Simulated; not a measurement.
# KSrRe4: from a guess to a relaxed structure

Where does this trial cell of KSrRe4 go when cell and atoms are let free?

Computed with an electronic-structure code (DFT PBE, scalar-relativistic, plane waves, PAW, unless a step's input says otherwise).

## (1) Starting point

It takes space group P-6m2 (No. 187, hexagonal). Conventional cell: a = 5.926 Å, b = 5.926 Å, c = 4.755 Å, α = 90.00°, β = 90.00°, γ = 120.00°. K (site symmetry -6m2) is surrounded by 9 Re at 2.93 to 3.42 Å and 3 Sr at 3.42 Å. Sr (site symmetry -6m2) has 3 K at 3.42 Å and 15 Re at 3.42 to 3.80 Å in its first shell of neighbours. Re (site symmetry -6m2) is surrounded by 6 Re at 2.93 Å and 3 K at 3.42 Å and 3 Sr at 3.42 Å. Around Re (site symmetry mm2) lie 6 Re at 2.93 to 2.97 Å and 2 K at 2.93 Å.

As a file:

```cif
data_structure
_symmetry_space_group_name_H-M 'P 1'
_symmetry_Int_Tables_number 1
_cell_length_a 5.9256
_cell_length_b 5.9256
_cell_length_c 4.7553
_cell_angle_alpha 90.000
_cell_angle_beta 90.000
_cell_angle_gamma 120.000
_cell_volume 144.60
loop_
_atom_site_label
_atom_site_type_symbol
_atom_site_fract_x
_atom_site_fract_y
_atom_site_fract_z
_atom_site_occupancy
K1 K 0.00000 0.00000 0.00000 1
Sr1 Sr 0.66667 0.33333 0.00000 1
Re1 Re 0.33333 0.66667 0.00000 1
Re2 Re 0.66609 0.83304 0.50000 1
Re3 Re 0.16696 0.83304 0.50000 1
Re4 Re 0.16696 0.33391 0.50000 1
```

The cell is invented: species swapped into a database cell of HoFeNi4 (P-6m2, No. 187), with Sr on the Ho sites, K on the Fe sites and Re on the Ni sites. Its size is a rough estimate.

## (2) A first look at the guess

Contents of input.yaml:

```yaml
crystal:
  lattice:
    - [5.92564862, 0.0, 0.0]
    - [-2.96282431, 5.13176224, 0.0]
    - [0.0, 0.0, 4.75531414]
  atoms:
    - { symbol: K, position: [0.0, 0.0, 0.0] }
    - { symbol: Sr, position: [0.66666667, 0.33333333, 0.0] }
    - { symbol: Re, position: [0.33333333, 0.66666667, 0.0] }
    - { symbol: Re, position: [0.66608665, 0.83304333, 0.5] }
    - { symbol: Re, position: [0.16695667, 0.83304333, 0.5] }
    - { symbol: Re, position: [0.16695667, 0.33391335, 0.5] }
basis:
  ecutwfc: 420
kpoints:
  mp_grid: { grid: [3, 3, 4] }
hamiltonian:
  xc: pbe
scf:
  occupations: { method: gaussian, width: 0.1 }
  lower_state_search: "off"
output:
  forces: true
  stress: true
  eigenvalues: true
```

Command:

```
> dft run input.yaml --threads 1 --pin off --max-ram 2560MiB --backend cpu --events-out ev --progress --plain --runs-dir out
```

Standard output, shortened:

```text
[...]
SCF converged after 8 iterations
Free energy (F): -48544.979017 eV
[...]
E sigma→0 (E₀):  -48544.959879 eV
Entropy (-TS):   -0.038276 eV (-6.379 meV/atom)
Fermi energy:    12.029079 eV
[...]
--- Forces (eV/Å), atoms counted from 1 ---
  atom   1  K      0.00000000    -0.00000000     0.00000000
  atom   2  Sr     0.00000000     0.00000000     0.00000000
  atom   3  Re     0.00000000     0.00000000     0.00000000
  atom   4  Re    -0.56805074    -0.32796425     0.00000000
  atom   5  Re     0.56805074    -0.32796425     0.00000000
  atom   6  Re    -0.00000000     0.65592850     0.00000000
[...]
--- Stress (GPa, compression-positive) ---
      -16.054649       0.000000       0.000000
        0.000000     -16.054649       0.000000
        0.000000       0.000000     -18.593816
  P = ⅓ Tr σ = -16.9010 GPa (-169.010 kbar)
--- Band table (eV; the first three rows and the last of 9) ---
[...]
```

Wall time 5.1 s (1 thread of Intel Xeon Platinum 8259CL at 2.50GHz (Skylake/Cascade Lake), shared host); peak memory 0.43 GiB.

Read-out: pressure -16.9 GPa, largest force 0.66 eV/Å, gap on this mesh none (metal). A cheap, loose relaxation comes first.

## (3) Rough relaxation on the coarse mesh

input.yaml: that of step 2 with these lines changed.

```diff
@@ -25 +25,6 @@
   eigenvalues: true
+relax:
+  adjacent_minimum: "off"
+  f_tol: 0.04
+  max_steps: 70
+  cell: { stress_tol: 0.4 }
```

Command:

```
> dft run input.yaml --threads 1 --pin off --max-ram 2560MiB --backend cpu --events-out ev --progress --plain --runs-dir out
```

Standard output:

```text
Warning: RAYON_NUM_THREADS=1 ignored (pool sized by the plan → 1); use --threads N
Engine: dft, x86_64-unknown-linux-gnu
Pseudopotentials: kind: paw
Pseudopotential: K, paw, valence charge 9, recommended cutoff 420 eV (normal), K.paw
Pseudopotential: Sr, paw, valence charge 10, recommended cutoff 420 eV (normal), Sr.paw
Pseudopotential: Re, paw, valence charge 15, recommended cutoff 420 eV (normal), Re.paw
Functional definition: PBE
  parameter kappa = 0.804
  parameter beta = 0.06672455060314922
  exchange = pbe_x(kappa = kappa, mu = beta*pi^2/3)
  correlation = pbe_c(beta = beta)
Crystal: 6 atoms, lattice volume = 144.604 Å³
Basis set: ecut = 420 eV, 2835 PW (Γ), exchange–correlation on 80×80×64 points (8 copies of the dense FFT grid, shifted against one another)
Bands: 48, of which v1, the nominal top of the filled ones, is band 40 counted from 1 (39 counted from 0)
Symmetry: 12 space group operations
Space group: P-6m2 (ITA 187), of the structure as read, at distance tolerance 5.2e-5 Å
k-points: 9 of 36 (time reversal used)
Non-local potential: K, projectors of the file, l = 0: 3, l = 1: 2, l = 2: 2
Non-local potential: Sr, projectors of the file, l = 0: 3, l = 1: 2, l = 2: 2
Non-local potential: Re, projectors of the file, l = 0: 3, l = 1: 2, l = 2: 2, l = 3: 1
PAW form: soft (Blöchl's): semilocal exchange-correlation on the pseudo side does not see the compensation charge
PAW one-centre angular grid: K, 110 points (default); XC on 64 Gauss nodes
PAW one-centre angular grid: Sr, 110 points (default); XC on 64 Gauss nodes
PAW one-centre angular grid: Re, 590 points (default); XC on 64 Gauss nodes
Initial density: superposition of atomic densities (neutral atoms: chi_scale 0, normalization atom), corrected by the library's trained network
Initial wavefunctions: pseudopotential atomic-orbital guess
Functional: x = pbe(κ = 0.804, μ = 0.2195149727645171), c = pbe(β = 0.06672455060314922)
SCF iter   1: F=—  HF=-48544.997018 eV  |F-HF|=—  |Δ(HF+E_count)|=         —  Δρ=1.03e-2  dr2=1.20e-1  ethr=1.77e-3  ⟨swp⟩=7.6  Hψ=1631  notcnv=0
preconditioner: auto → Kerker (q_TF=auto, 2.467 Å⁻¹)  [metal: Δε(μ)=0.056 eV  Ē_g=6.842 eV  σ=0.100 eV  W_gap=0.31  n_scr=32 (ndim 8)  ℏωp=20.2 eV  f_vac=0.004  D(μ)=8.17/eV (n_scr^D=70)]
SCF iter   2: F=—  HF=-48544.985149 eV  |F-HF|=—  |Δ(HF+E_count)|=   1.19e-2  Δρ=5.32e-3  dr2=3.91e-2  ethr=1.52e-4  ⟨swp⟩=1.4  Hψ=512  notcnv=0
SCF iter   3: F=—  HF=-48544.979647 eV  |F-HF|=—  |Δ(HF+E_count)|=   5.50e-3  Δρ=8.18e-4  dr2=2.93e-3  ethr=4.95e-5  ⟨swp⟩=2.0  Hψ=502  notcnv=0
SCF iter   4: F=—  HF=-48544.979094 eV  |F-HF|=—  |Δ(HF+E_count)|=   5.53e-4  Δρ=3.12e-4  dr2=4.55e-4  ethr=3.71e-6  ⟨swp⟩=2.0  Hψ=543  notcnv=0
SCF iter   5: F=—  HF=-48544.978972 eV  |F-HF|=—  |Δ(HF+E_count)|=   1.22e-4  Δρ=1.20e-4  dr2=4.36e-5  ethr=5.76e-7  ⟨swp⟩=2.0  Hψ=534  notcnv=0
SCF iter   6: F=—  HF=-48544.979017 eV  |F-HF|=—  |Δ(HF+E_count)|=   4.56e-5  Δρ=3.82e-5  dr2=3.80e-6  ethr=5.51e-8  ⟨swp⟩=2.1  Hψ=613  notcnv=0
SCF iter   7: F=—  HF=-48544.979017 eV  |F-HF|=—  |Δ(HF+E_count)|=   1.77e-7  Δρ=1.20e-5  dr2=3.05e-7  ethr=4.81e-9  ⟨swp⟩=2.0  Hψ=601  notcnv=0
SCF iter   8: F=-48544.979017 eV  HF=-48544.979017 eV  |F-HF|=4.21e-9  |Δ(HF+E_count)|=   8.50e-8  Δρ=3.29e-6  dr2=3.49e-8  ethr=1.27e-10  ⟨swp⟩=10.7  Hψ=1854  notcnv=0
SCF 1 converged in 8 iterations: F = -48544.979017 eV  dr2 = 3.49e-8
relax step   1: F+E_penalty+E_count = -48544.97901733 eV  Δ(F+E_penalty+E_count) = +0.000e0 eV  max|allowed force component| = 6.559e-1 eV/Å  Δτ_max = 0.0000 Å  P = -16.901 GPa  Ω = 144.604 Å³  (8 SCF iters, dr2 threshold 1.00e-7 eV, accepted)
Crystal: 6 atoms, lattice volume = 126.099 Å³
Basis set: ecut = 420 eV, 2439 PW (Γ), exchange–correlation on 80×80×64 points (8 copies of the dense FFT grid, shifted against one another)
Initial density: handed on by an earlier stage of this run
Initial wavefunctions: those handed on with the density
iter 1 solved again at ethr=2.54e-4 eV; its pass at ethr=3.10e-3 eV (dr2=2.01e-1 eV) is discarded
SCF iter   1: F=—  HF=-48546.460321 eV  |F-HF|=—  |Δ(HF+E_count)|=         —  Δρ=9.29e-3  dr2=2.02e-1  ethr=2.54e-4  ⟨swp⟩=1.0  Hψ=2234  notcnv=0
preconditioner: auto → Kerker (q_TF=auto, 2.524 Å⁻¹)  [metal: Δε(μ)=0.063 eV  Ē_g=7.388 eV  σ=0.100 eV  W_gap=0.34  n_scr=26 (ndim 8)  ℏωp=21.7 eV  f_vac=0.000  D(μ)=6.15/eV (n_scr^D=58)]
SCF iter   2: F=—  HF=-48546.436483 eV  |F-HF|=—  |Δ(HF+E_count)|=   2.38e-2  Δρ=4.78e-3  dr2=5.67e-2  ethr=2.54e-4  ⟨swp⟩=1.0  Hψ=432  notcnv=0
SCF iter   3: F=—  HF=-48546.426955 eV  |F-HF|=—  |Δ(HF+E_count)|=   9.53e-3  Δρ=9.24e-4  dr2=2.63e-3  ethr=7.18e-5  ⟨swp⟩=2.0  Hψ=534  notcnv=0
SCF iter   4: F=—  HF=-48546.426162 eV  |F-HF|=—  |Δ(HF+E_count)|=   7.93e-4  Δρ=2.80e-4  dr2=2.36e-4  ethr=3.33e-6  ⟨swp⟩=2.0  Hψ=614  notcnv=0
SCF iter   5: F=—  HF=-48546.426132 eV  |F-HF|=—  |Δ(HF+E_count)|=   2.97e-5  Δρ=8.38e-5  dr2=1.63e-5  ethr=2.99e-7  ⟨swp⟩=2.0  Hψ=619  notcnv=0
SCF iter   6: F=-48546.426130 eV  HF=-48546.426130 eV  |F-HF|=6.52e-8  |Δ(HF+E_count)|=   1.96e-6  Δρ=1.84e-5  dr2=4.69e-7  ethr=7.59e-10  ⟨swp⟩=5.8  Hψ=2084  notcnv=0
SCF 2 converged in 6 iterations: F = -48546.426130 eV  dr2 = 4.69e-7
relax step   2: F+E_penalty+E_count = -48546.42612972 eV  Δ(F+E_penalty+E_count) = -1.447e0 eV  max|allowed force component| = 6.307e-2 eV/Å  Δτ_max = 0.0422 Å  P = -5.123 GPa  Ω = 126.099 Å³  energy of the carried Pulay correction = +7.076e-3 eV  (6 SCF iters, dr2 threshold 6.00e-7 eV, accepted)
Crystal: 6 atoms, lattice volume = 119.159 Å³
Basis set: ecut = 420 eV, 2343 PW (Γ), exchange–correlation on 80×80×64 points (8 copies of the dense FFT grid, shifted against one another)
iter 1 solved again at ethr=6.62e-5 eV; its pass at ethr=3.10e-3 eV (dr2=5.23e-2 eV) is discarded
SCF iter   1: F=—  HF=-48546.536372 eV  |F-HF|=—  |Δ(HF+E_count)|=         —  Δρ=5.59e-3  dr2=5.28e-2  ethr=6.62e-5  ⟨swp⟩=2.0  Hψ=2104  notcnv=0
preconditioner: auto → Kerker (q_TF=auto, 2.548 Å⁻¹)  [metal: Δε(μ)=0.054 eV  Ē_g=7.582 eV  σ=0.100 eV  W_gap=0.29  n_scr=26 (ndim 8)  ℏωp=22.3 eV  f_vac=0.000  D(μ)=5.53/eV (n_scr^D=46)]
SCF iter   2: F=—  HF=-48546.531119 eV  |F-HF|=—  |Δ(HF+E_count)|=   5.25e-3  Δρ=2.96e-3  dr2=1.42e-2  ethr=6.62e-5  ⟨swp⟩=1.0  Hψ=432  notcnv=0
SCF iter   3: F=—  HF=-48546.529069 eV  |F-HF|=—  |Δ(HF+E_count)|=   2.05e-3  Δρ=5.17e-4  dr2=5.95e-4  ethr=1.80e-5  ⟨swp⟩=2.3  Hψ=528  notcnv=0
SCF iter   4: F=—  HF=-48546.528925 eV  |F-HF|=—  |Δ(HF+E_count)|=   1.44e-4  Δρ=1.29e-4  dr2=3.33e-5  ethr=7.53e-7  ⟨swp⟩=2.0  Hψ=571  notcnv=0
SCF iter   5: F=—  HF=-48546.528919 eV  |F-HF|=—  |Δ(HF+E_count)|=   6.35e-6  Δρ=2.91e-5  dr2=1.80e-6  ethr=4.22e-8  ⟨swp⟩=2.0  Hψ=602  notcnv=0
SCF iter   6: F=-48546.528918 eV  HF=-48546.528919 eV  |F-HF|=9.73e-8  |Δ(HF+E_count)|=   3.17e-7  Δρ=7.88e-6  dr2=1.71e-7  ethr=7.59e-10  ⟨swp⟩=7.1  Hψ=1836  notcnv=0
SCF 3 converged in 6 iterations: F = -48546.528918 eV  dr2 = 1.71e-7
relax step   3: F+E_penalty+E_count = -48546.52891841 eV  Δ(F+E_penalty+E_count) = -1.028e-1 eV  max|allowed force component| = 3.826e-1 eV/Å  Δτ_max = 0.0021 Å  P = +2.588 GPa  Ω = 119.159 Å³  energy of the carried Pulay correction = +9.986e-3 eV  (6 SCF iters, dr2 threshold 6.00e-7 eV, accepted)
Crystal: 6 atoms, lattice volume = 120.903 Å³
iter 1 solved again at ethr=2.25e-5 eV; its pass at ethr=3.10e-3 eV (dr2=1.78e-2 eV) is discarded
SCF iter   1: F=—  HF=-48546.553444 eV  |F-HF|=—  |Δ(HF+E_count)|=         —  Δρ=2.61e-3  dr2=1.76e-2  ethr=2.25e-5  ⟨swp⟩=1.0  Hψ=1856  notcnv=0
preconditioner: auto → Kerker (q_TF=auto, 2.541 Å⁻¹)  [metal: Δε(μ)=0.052 eV  Ē_g=7.525 eV  σ=0.100 eV  W_gap=0.27  n_scr=26 (ndim 8)  ℏωp=22.1 eV  f_vac=0.000  D(μ)=5.31/eV (n_scr^D=44)]
SCF iter   2: F=—  HF=-48546.552027 eV  |F-HF|=—  |Δ(HF+E_count)|=   1.42e-3  Δρ=1.37e-3  dr2=5.24e-3  ethr=2.23e-5  ⟨swp⟩=1.0  Hψ=432  notcnv=0
SCF iter   3: F=—  HF=-48546.551354 eV  |F-HF|=—  |Δ(HF+E_count)|=   6.74e-4  Δρ=1.69e-4  dr2=6.23e-5  ethr=6.63e-6  ⟨swp⟩=2.0  Hψ=503  notcnv=0
SCF iter   4: F=—  HF=-48546.551348 eV  |F-HF|=—  |Δ(HF+E_count)|=   6.38e-6  Δρ=4.19e-5  dr2=5.04e-6  ethr=7.88e-8  ⟨swp⟩=2.0  Hψ=570  notcnv=0
iter 5 did not close the SCF: its close was put off for the readings that it lacked (scf_convergence_deferred on its scf_iter line)
SCF iter   5: F=-48546.551346 eV  HF=-48546.551346 eV  |F-HF|=2.91e-7  |Δ(HF+E_count)|=   1.21e-6  Δρ=1.15e-5  dr2=4.38e-7  ethr=6.38e-9  ⟨swp⟩=2.0  Hψ=611  notcnv=0
SCF iter   6: F=-48546.551346 eV  HF=-48546.551346 eV  |F-HF|=1.21e-8  |Δ(HF+E_count)|=   1.07e-7  Δρ=3.50e-6  dr2=3.07e-8  ethr=5.55e-10  ⟨swp⟩=4.0  Hψ=1801  notcnv=0
the search or the solves at the SCF's close seem to have found levels that the self-consistency loop had missed (the run counts 1). By its estimate they hold under 1e-12 electrons; where the run keeps them, the occupations were computed again with them
SCF 4 converged in 6 iterations: F = -48546.551346 eV  dr2 = 3.07e-8
relax step   4: F+E_penalty+E_count = -48546.55134618 eV  Δ(F+E_penalty+E_count) = -2.243e-2 eV  max|allowed force component| = 1.040e-3 eV/Å  Δτ_max = 0.0167 Å  P = -0.006 GPa  Ω = 120.903 Å³  energy of the carried Pulay correction = +9.241e-3 eV  (6 SCF iters, dr2 threshold 6.00e-7 eV, accepted)
Basis set: ecut = 420 eV, 2343 PW (Γ), exchange–correlation on 80×80×60 points (8 copies of the dense FFT grid, shifted against one another)
Initial wavefunctions: pseudopotential atomic-orbital guess (no wavefunctions were taken with the density)
iter 1 solved again at ethr=1.37e-6 eV; its pass at ethr=3.10e-3 eV (dr2=1.08e-3 eV) is discarded
SCF iter   1: F=—  HF=-48546.542805 eV  |F-HF|=—  |Δ(HF+E_count)|=         —  Δρ=4.91e-4  dr2=3.78e-5  ethr=1.37e-6  ⟨swp⟩=3.1  Hψ=2812  notcnv=0
preconditioner: auto → Kerker (q_TF=auto, 2.541 Å⁻¹)  [metal: Δε(μ)=0.065 eV  Ē_g=7.527 eV  σ=0.100 eV  W_gap=0.34  n_scr=26 (ndim 8)  ℏωp=22.1 eV  f_vac=0.000  D(μ)=5.07/eV (n_scr^D=44)]
SCF iter   2: F=—  HF=-48546.542873 eV  |F-HF|=—  |Δ(HF+E_count)|=   6.78e-5  Δρ=2.53e-4  dr2=9.58e-6  ethr=4.79e-8  ⟨swp⟩=2.6  Hψ=717  notcnv=0
SCF iter   3: F=—  HF=-48546.542892 eV  |F-HF|=—  |Δ(HF+E_count)|=   1.91e-5  Δρ=1.23e-5  dr2=6.09e-8  ethr=1.21e-8  ⟨swp⟩=2.0  Hψ=730  notcnv=0
SCF iter   4: F=—  HF=-48546.542884 eV  |F-HF|=—  |Δ(HF+E_count)|=   8.43e-6  Δρ=1.55e-6  dr2=4.34e-9  ethr=7.71e-11  ⟨swp⟩=2.1  Hψ=557  notcnv=0
iter 5 did not close the SCF: its close was put off for the readings that it lacked (scf_convergence_deferred on its scf_iter line)
SCF iter   5: F=-48546.542884 eV  HF=-48546.542884 eV  |F-HF|=2.69e-10  |Δ(HF+E_count)|=  4.66e-10  Δρ=3.84e-7  dr2=4.77e-10  ethr=5.49e-12  ⟨swp⟩=2.0  Hψ=555  notcnv=0
SCF iter   6: F=-48546.542884 eV  HF=-48546.542884 eV  |F-HF|=2.91e-11  |Δ(HF+E_count)|=  7.28e-11  Δρ=1.62e-7  dr2=1.05e-10  ethr=1.00e-12  ⟨swp⟩=3.2  Hψ=1385  notcnv=0
SCF 5 converged in 6 iterations: F = -48546.542884 eV  dr2 = 1.05e-10
relax step   5: F+E_penalty+E_count = -48546.54288384 eV  Δ(F+E_penalty+E_count) = +8.462e-3 eV  max|allowed force component| = 1.724e-3 eV/Å  Δτ_max = 0.0000 Å  P = -0.026 GPa  Ω = 120.903 Å³  stress off target by 2.67e-1 GPa  SCF on the basis re-selected at this cell (its energy is not comparable with the rows above)  (6 SCF iters)
basis re-selected at this cell: Δ(F+E_penalty+E_count) = +8.462e-3 eV, ΔP = -0.020 GPa vs the last step (what re-selecting the basis moved, of the pressure what is left beyond the Pulay correction that the steps carried, after the strain that the cell walked since its last selection, with what the two solves' SCF thresholds leave and, on support functions, any second-order correction that the steps lacked; it is no measure of the basis error at this ecutwfc). The dense FFT grid was sized anew with the basis: this SCF ran on 40×40×30 points, the steps before it on 40×40×32, so part of this shift can come from that change (see relax.cell in the input reference). This SCF's stress stands 2.67e-1 GPa from its target on what of the cell is left free (relax.cell.stress_tol is 4.00e-1 GPa) and its largest allowed force component is 1.72e-3 eV/Å (relax.f_tol is 4.00e-2 eV/Å): within both
SCF converged after 6 iterations
Free energy (F): -48546.542884 eV
Harris-Foulkes:  -48546.542884 eV  (|F-HF|=2.91e-11)
Internal energy: -48546.517512 eV  (E = F + TS)
E sigma→0 (E₀):  -48546.530198 eV
Entropy (-TS):   -0.025372 eV (-4.229 meV/atom)
Fermi energy:    15.154379 eV
--- Per-component energies (eV) ---
  E_band       = -816.661509
  E_kinetic    = 2653.643365
  E_local      = -6036.059396  (includes V_loc(G=0)·N_el)
  E_nonlocal   = 422.447506
  E_hartree    = 2162.119694
  E_xc         = -1916.946111
  E_vxc        = -1533.985895  (∫ρ·V_xc dr)
  E_paw        = -38115.414999  (= ΣΔE_a)
  E_vpaw       = -646.945854  (= ΣTr[D̂ρ^β])
  E_aug_tail   = -0.000316  (compensation charges beyond the density's cutoff)
  E_ewald      = -7716.307256
  E_smearing   = -0.025372  (= −TS)
  E_closure    = -0.000000  (closes the sum)
  Σ components = -48546.542884   (vs F -48546.542884, Δ=0.00e0)
--- Forces (eV/Å), atoms counted from 1 ---
  atom   1  K     -0.00000000    -0.00000000     0.00000000
  atom   2  Sr     0.00000000     0.00000000     0.00000000
  atom   3  Re     0.00000000     0.00000000     0.00000000
  atom   4  Re     0.00149318     0.00086209     0.00000000
  atom   5  Re    -0.00149318     0.00086209     0.00000000
  atom   6  Re     0.00000000    -0.00172418     0.00000000
  max |Σ_I F_I| component: 6.48e-17 eV/Å
--- Stress (GPa, compression-positive) ---
        0.094182       0.000000       0.000000
        0.000000       0.094182       0.000000
        0.000000       0.000000      -0.267228
  P = ⅓ Tr σ = -0.0263 GPa (-0.263 kbar)
--- Band table (eV; the first three rows and the last of 9) ---
  k-point 0: bands = ["-64.5217", "-64.4553", "-64.4553", "-64.4317", "-26.8533", "-26.7893", "-26.5370", "-26.5370", "-26.2947", "-26.2947", "-26.2625", "-26.2625", "-26.1235", "-26.1064", "-26.1064", "-26.0225", "-19.0940", "-14.8130", "-1.3132", "-1.3132", "-1.0668", "1.0363", "1.4201", "1.4201", "7.8402", "10.4236", "11.8227", "11.8227", "11.8826", "11.8826", "12.1620", "12.8516", "13.0657", "13.0657", "14.3216", "14.9524", "14.9524", "15.0327", "15.0327", "16.1922", "16.2337", "16.2337", "16.7069", "16.7069", "17.2814", "18.4495", "18.4495", "19.0722"]
  k-point 1: bands = ["-64.5116", "-64.4553", "-64.4553", "-64.4419", "-26.9801", "-26.5860", "-26.5320", "-26.5320", "-26.4172", "-26.4172", "-26.1653", "-26.1653", "-26.1235", "-26.1032", "-26.0855", "-26.0855", "-19.0917", "-14.8052", "-1.3129", "-1.3129", "-1.1270", "0.9580", "1.4537", "1.4537", "8.5852", "10.7488", "11.3779", "11.4218", "11.4218", "12.3081", "12.3081", "12.6599", "13.3072", "13.3072", "14.0744", "14.0744", "15.0369", "15.9871", "15.9871", "16.0788", "16.3984", "16.3984", "17.0543", "17.0543", "17.1675", "17.3895", "17.3895", "17.7147"]
  k-point 2: bands = ["-64.4968", "-64.4567", "-64.4553", "-64.4553", "-27.0318", "-26.5180", "-26.5180", "-26.4862", "-26.4862", "-26.3827", "-26.2588", "-26.1436", "-26.1436", "-26.1234", "-26.0516", "-26.0516", "-19.0894", "-14.7977", "-1.3125", "-1.3125", "-1.1861", "0.8950", "1.4886", "1.4886", "9.6130", "10.1478", "11.0840", "11.0840", "12.1350", "12.4001", "12.8263", "12.8263", "13.1204", "13.1204", "14.3986", "14.7024", "14.7024", "15.6462", "15.6462", "15.9715", "16.1832", "16.3044", "16.3044", "16.7450", "16.7450", "17.6608", "17.6608", "18.1612"]
  k-point 8: bands = ["-64.4802", "-64.4719", "-64.4567", "-64.4553", "-26.8726", "-26.5538", "-26.5398", "-26.5185", "-26.3679", "-26.3432", "-26.2660", "-26.2490", "-26.2305", "-26.1514", "-26.0694", "-26.0515", "-19.0878", "-14.8001", "-1.3402", "-1.2616", "-1.1646", "0.9082", "1.4388", "1.5255", "10.5674", "10.9739", "11.3627", "11.7195", "12.2337", "12.8686", "12.9006", "12.9615", "13.0973", "13.5537", "13.5975", "13.8951", "14.2400", "14.4410", "14.5963", "14.8981", "15.1455", "15.3061", "15.5444", "16.1335", "16.8600", "18.4519", "18.4802", "18.5373"]
--- Relaxed structure (4 steps of the walk, 4 accepted, 1 SCFs on fresh bases) ---
  F+E_penalty+E_count = -48546.54288384 eV   max|allowed force component| = 1.724e-3 eV/Å   (the final SCF, on the basis selected at the relaxed cell)
  cell:  # Å, volume = 120.9028 Å³
    - [5.654847115260814, 0.0, 0.0]
    - [-2.827423557630407, 4.897241256333014, 0.0]
    - [0.0, 0.0, 4.365800277959926]
  atoms:
    - { symbol: K, position: [-5.82491673446786e-18, -3.68947553553614e-17, 0.0] }
    - { symbol: Sr, position: [0.6666666666666666, 0.3333333333333333, 0.0] }
    - { symbol: Re, position: [0.3333333333333333, 0.6666666666666666, 0.0] }
    - { symbol: Re, position: [0.6615330906909339, 0.8307665453454667, 0.49999999999999994] }
    - { symbol: Re, position: [0.16923345465453288, 0.8307665453454667, 0.49999999999999994] }
    - { symbol: Re, position: [0.16923345465453302, 0.33846690930906603, 0.49999999999999994] }
```

It took 27 s on 1 thread of Intel Xeon Platinum 8259CL at 2.50GHz (Skylake/Cascade Lake), shared host; peak memory 0.45 GiB.

The steps of the relaxation:

```
step  E - E(step 1) (eV/cell)  largest force component (eV/Å)  pressure (GPa)  volume (Å³)
   1                   0.0000                          0.6559          -16.90       144.60
   2                  -1.4471                          0.0631           -5.12       126.10
   3                  -1.5499                          0.3826            2.59       119.16
   4                  -1.5723                          0.0010           -0.01       120.90
   5                  -1.5639                          0.0017           -0.03       120.90
```

Step 1 is the start. Step 5 repeats the geometry before it on a plane-wave basis chosen anew for that cell, so its energy need not be comparable with the rows above.

|  | before | after | change |
| --- | --- | --- | --- |
| a (Å) | 5.926 | 5.655 | -4.6 % |
| b (Å) | 5.926 | 5.655 | -4.6 % |
| c (Å) | 4.755 | 4.366 | -8.2 % |
| volume (Å³/atom) | 24.10 | 20.15 | -16.4 % |
| shortest distance (Å) | 2.927 | 2.711 | -7.4 % |
| space group (0.01 Å) | P-6m2 | P-6m2 | same |

Forces and stress were held to the start's 12 operations: a distortion of lower symmetry was not tested.

[end of part 1 of 4]
